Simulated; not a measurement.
**MoSiH2+ (doublet): from Hartree-Fock to the top rungs, def2-SVP**

How much of the correlation energy of MoSiH2+ (doublet) does each wave-function method recover here?

Method: def2-SVP, core rule «outside noble gas», up to 9 orbitals frozen; program: unnamed code, Gaussian basis.

The runs, in order: UHF; CCSD(T) on ROHF; CCSD(T) on UHF; CISD as a restricted active space (open shells left free, so some higher excitations enter); CCSDT(Q) on ROHF; CCSDT(Q) on UHF; CASSCF and MRCISD+Q, 9 electrons in 9 orbitals; CASSCF and NEVPT2, 9 electrons in 9 orbitals.

9 further runs of the same task are left out: 3 that didn't finish, 6 set aside as unsound or not needed. Runs told in other sessions of the task aren't counted.

## 1. What is computed

The geometry is a PBE0/def2-TZVP stationary point (not a proven minimum). No spin-orbit coupling is included. Elements past krypton take def2 core potentials.

4 atoms, charge 1, spin multiplicity 2.

Atoms are counted from 1 here; the program's logs count them from 0.

Bond lengths: Mo1–Si2 2.171 Å, Mo1–H3 1.771 Å, Si2–H3 1.684 Å, Si2–H4 1.486 Å. Angles: Si2–Mo1–H3 49.3°, Mo1–Si2–H3 52.9°, Mo1–Si2–H4 164.4°, H3–Si2–H4 111.5°, Mo1–H3–Si2 77.8°.

Coordinates:

| atom | x (Å) | y (Å) | z (Å) |
| --- | --- | --- | --- |
| Mo1 | 0.0006 | 0.0037 | 0.5219 |
| Si2 | -0.0027 | -0.0697 | -1.6476 |
| H3 | -0.0076 | 1.3071 | -0.6775 |
| H4 | 0.0260 | 0.2812 | -3.0910 |

In the tables R marks a restricted open-shell determinant and U an unrestricted one; 'frontier' is the active space of 9 electrons in 9 orbitals; energies count from the table's Hartree-Fock row.

## 2. UHF

File in.yaml:

```yaml
crystal:
  periodic: [false, false, false]
  atoms:
    - {symbol: Mo, position_ang: [0.000591, 0.003722, 0.521910]}
    - {symbol: Si, position_ang: [-0.002681, -0.069719, -1.647598]}
    - {symbol: H, position_ang: [-0.007615, 1.307142, -0.677483]}
    - {symbol: H, position_ang: [0.026028, 0.281238, -3.091002]}
basis:
  gaussian: {orbitals: def2-SVP}
total_charge: 1
magnetization: {spin_polarized: true, initial_magnetization: 1}
hamiltonian: {xc: hf}
output: {orbitals: {seedname: orbitals}}
```

Launch:

```
$ dft run in.yaml --threads 1 --pin off --events-out ev --progress --plain --max-ram 2393MiB
```

What it wrote, shortened:

```text
Functional definition: HF
  name "HF"
  cite "Fock, Z. Phys. 61, 126 (1930) doi:10.1007/BF01340294"
  parent pbe
[...]
598 factors; integrals over basis functions are off by at most 1.2e-3 eV
[...]
mean field -9719.33459365 eV, -357.1789583148 hartree, gradient 6.9e-6 eV, S^2 2.472232; 10 other end points of the search recorded, 0 dependent functions left out
reference -9719.33459365 eV, -357.1789583148 hartree; 15, 14 occupied and 44, 45 virtual orbitals, 598 factors
Total energy: -9719.33459365 eV, -357.1789583148 hartree
```

Wall time 6.5 s (1 thread of Intel Xeon 6975P-C, shared host).

From the report: ⟨S²⟩ of the determinant 2.472 (pure doublet: 0.75). The determinant of HF (⟨S²⟩ 2.47) is far from a pure spin state, so its energy mixes those of several spin states; that is harmless only where they are near-degenerate.

## 3. CCSD(T) on ROHF

Changes to in.yaml since step 2:

```diff
@@ -10,4 +10,3 @@
 total_charge: 1
-magnetization: {spin_polarized: true, initial_magnetization: 1}
-hamiltonian: {xc: hf}
-output: {orbitals: {seedname: orbitals}}
+magnetization: {spin_polarized: false, initial_magnetization: 1}
+correlation: {method: ccsd_t, electrons: outside_noble_gas}
```

Launched as before.

What it wrote, shortened:

```text
Functional definition: HF
  name "HF"
  cite "Fock, Z. Phys. 61, 126 (1930) doi:10.1007/BF01340294"
  parent pbe
[...]
598 factors; integrals over basis functions are off by at most 1.2e-3 eV
[...]
mean field -9718.30932201 eV, -357.1412802774 hartree, gradient 3.2e-6 eV, S^2 0.750000; 24 other end points of the search recorded, 0 dependent functions left out
[...]
determinant -9718.30932201 eV, -357.1412802774 hartree, with singles and doubles -9725.08747603 eV, -357.3903728431 hartree
determinant -9718.30730842 eV, -357.1412062792 hartree, with singles and doubles -9725.08638764 eV, -357.3903328454 hartree
determinant -9718.30118081 eV, -357.1409810937 hartree, with singles and doubles -9725.09858188 eV, -357.3907809756 hartree
determinant -9718.20995445 eV, -357.1376285866 hartree, with singles and doubles -9725.00658088 eV, -357.3874000010 hartree
[...]
determinant -9718.30118081 eV, -357.1409810937 hartree, with singles and doubles -9725.11663728 eV, -357.3914444993 hartree
determinant -9718.20995445 eV, -357.1376285866 hartree, with singles and doubles -9725.01667604 eV, -357.3877709915 hartree
determinant -9717.90310801 eV, -357.1263521879 hartree, with singles and doubles -9724.67582017 eV, -357.3752447693 hartree
unrestricted determinant -9719.33459365 eV, -357.1789583149 hartree, S^2 2.4722
9 core orbitals not correlated: weight in the atoms' cores, before any rotation towards them, 0.998 or more for the frozen orbitals, at most 0.001 for the correlated occupied ones
reference -9718.30118081 eV, -357.1409810937 hartree; 6, 5 occupied and 44, 45 virtual orbitals, 598 factors
second order -5.95297211 eV of doubles, -0.01132425 eV of singles
cycle   1  -6.81545549 eV  change    9.8e-7 eV  update   8.8e-6
perturbative correction -0.40263719 eV, -0.0147966438 hartree
Total energy: -9725.51927349 eV, -357.4062411071 hartree
```

Run time: 50 s. Hardware: 1 thread of Intel Xeon 6975P-C, shared host.

From the report: correlation -7.2181 eV; T1 0.067; largest double amplitude 0.10.

## 4. CCSD(T) on UHF

Changes to in.yaml since step 3:

```diff
@@ -10,3 +10,3 @@
 total_charge: 1
-magnetization: {spin_polarized: false, initial_magnetization: 1}
+magnetization: {spin_polarized: true, initial_magnetization: 1}
 correlation: {method: ccsd_t, electrons: outside_noble_gas}
```

Launched as before.

What it wrote, shortened:

```text
Functional definition: HF
  name "HF"
  cite "Fock, Z. Phys. 61, 126 (1930) doi:10.1007/BF01340294"
  parent pbe
[...]
598 factors; integrals over basis functions are off by at most 1.2e-3 eV
[...]
mean field -9719.33459365 eV, -357.1789583149 hartree, gradient 1.4e-8 eV, S^2 2.472234; 29 other end points of the search recorded, 0 dependent functions left out
determinant -9719.33459365 eV, -357.1789583149 hartree, with singles and doubles -9725.51202593 eV, -357.4059747640 hartree
determinant -9719.33429386 eV, -357.1789472979 hartree, with singles and doubles -9725.50961357 eV, -357.4058861116 hartree
determinant -9719.33334658 eV, -357.1789124859 hartree, with singles and doubles -9725.50345162 eV, -357.4056596640 hartree
determinant -9719.03483902 eV, -357.1679425355 hartree, with singles and doubles -9725.49138361 eV, -357.4052161729 hartree
[...]
determinant -9718.72092424 eV, -357.1564063803 hartree, with singles and doubles -9725.11246314 eV, -357.3912911025 hartree
determinant -9718.36940127 eV, -357.1434881494 hartree, with singles and doubles -9725.14374056 eV, -357.3924405265 hartree
9 core orbitals not correlated: weight in the atoms' cores, before any rotation towards them, 0.998 or more for the frozen orbitals, at most 0.001 for the correlated occupied ones
reference -9719.33459365 eV, -357.1789583149 hartree; 6, 5 occupied and 44, 45 virtual orbitals, 598 factors
second order -4.84167144 eV of doubles, -0.00000000 eV of singles
cycle   1  -6.34824112 eV  change    1.8e-6 eV  update   6.9e-6
[...]
cycle   7  -6.34821172 eV  change    3.4e-6 eV  update   9.0e-7
perturbative correction -0.50148995 eV, -0.0184294158 hartree
WARN: the results are in doubt because among natural orbitals the method converges to other amplitudes
Total energy: -9726.18429532 eV, -357.4306802085 hartree
In doubt: among natural orbitals the method converges to other amplitudes
```

Run time: 41 s. Hardware: 1 thread of Intel Xeon 6975P-C, shared host.

From the report: ⟨S²⟩ of the determinant 2.472 (pure doublet: 0.75); correlation -6.8497 eV; T1 0.087; largest double amplitude 0.19. The determinant of CCSD(T) (⟨S²⟩ 2.47) is far from a pure spin state, so its energy mixes those of several spin states; high orders of coupled cluster remove much of that, low ones don't. The program marks this result as in doubt; its last lines say why.

## 5. CISD as a restricted active space (open shells left free, so some higher excitations enter)

Changes to in.yaml since step 4:

```diff
@@ -10,3 +10,3 @@
 total_charge: 1
-magnetization: {spin_polarized: true, initial_magnetization: 1}
-correlation: {method: ccsd_t, electrons: outside_noble_gas}
+magnetization: {spin_polarized: false, initial_magnetization: 1}
+correlation: {active_space: {ras: {orbitals: [5, 1, 44], electrons: 11, max_holes: 2, max_particles: 2}, fixed_orbitals: true}}
```

Same command.

What it wrote, shortened:

```text
Functional definition: HF
  name "HF"
  cite "Fock, Z. Phys. 61, 126 (1930) doi:10.1007/BF01340294"
  parent pbe
[...]
598 factors; integrals over basis functions are off by at most 1.2e-3 eV
[...]
mean field -9718.30932201 eV, -357.1412802774 hartree, gradient 3.2e-6 eV, S^2 0.750000; 15 other end points of the search recorded, 0 dependent functions left out
reference -9718.30932201 eV, -357.1412802774 hartree; 15, 14 occupied and 44, 45 virtual orbitals, 598 factors
state -9724.29952152 eV, -357.3614160491 hartree
Total energy: -9724.29952152 eV, -357.3614160491 hartree
```

Run time: 7.5 s. Hardware: 1 thread of Intel Xeon 6975P-C, shared host.

From the report: 126,990 determinants.

## 6. CCSDT(Q) on ROHF

Changes to in.yaml since step 5:

```diff
@@ -11,2 +11,2 @@
 magnetization: {spin_polarized: false, initial_magnetization: 1}
-correlation: {active_space: {ras: {orbitals: [5, 1, 44], electrons: 11, max_holes: 2, max_particles: 2}, fixed_orbitals: true}}
+correlation: {method: ccsdt_q, electrons: outside_noble_gas}
```

The command is unchanged.

What it wrote, shortened:

```text
Functional definition: HF
  name "HF"
  cite "Fock, Z. Phys. 61, 126 (1930) doi:10.1007/BF01340294"
  parent pbe
[...]
1028 factors; integrals over basis functions are off by at most 2.2e-7 eV
[...]
mean field -9718.30936076 eV, -357.1412817012 hartree, gradient 3.2e-6 eV, S^2 0.750000; 24 other end points of the search recorded, 0 dependent functions left out
[...]
determinant -9718.30936076 eV, -357.1412817012 hartree, with singles and doubles -9725.08749909 eV, -357.3903736906 hartree
determinant -9718.30734711 eV, -357.1412077011 hartree, with singles and doubles -9725.08641031 eV, -357.3903336787 hartree
determinant -9718.30121932 eV, -357.1409825087 hartree, with singles and doubles -9725.09860562 eV, -357.3907818479 hartree
determinant -9718.20999395 eV, -357.1376300383 hartree, with singles and doubles -9725.00660087 eV, -357.3874007356 hartree
[...]
determinant -9718.30121932 eV, -357.1409825087 hartree, with singles and doubles -9725.11666132 eV, -357.3914453826 hartree
determinant -9718.20999395 eV, -357.1376300383 hartree, with singles and doubles -9725.01670588 eV, -357.3877720879 hartree
determinant -9717.90314885 eV, -357.1263536889 hartree, with singles and doubles -9724.67585476 eV, -357.3752460405 hartree
unrestricted determinant -9719.33463634 eV, -357.1789598837 hartree, S^2 2.4722
9 core orbitals not correlated: weight in the atoms' cores, before any rotation towards them, 0.998 or more for the frozen orbitals, at most 0.001 for the correlated occupied ones
reference -9718.30121932 eV, -357.1409825087 hartree; 6, 5 occupied and 44, 45 virtual orbitals, 1028 factors
second order -5.95298404 eV of doubles, -0.01132422 eV of singles
cycle   1  -6.16166014 eV  change   -2.0e-1 eV  update   1.6e-1
[...]
cycle  41  -7.28172275 eV  change    4.9e-7 eV  update   4.7e-7
perturbative correction -0.05602391 eV, -0.0020588407 hartree
Total energy: -9725.63896598 eV, -357.4106397247 hartree
```

It took 7.4 min on 1 thread of Intel Xeon 6975P-C, shared host; peak memory 1.3 GiB.

From the report: correlation -7.3377 eV; T1 0.074; largest double amplitude 0.20.

[end of part 1 of 2]
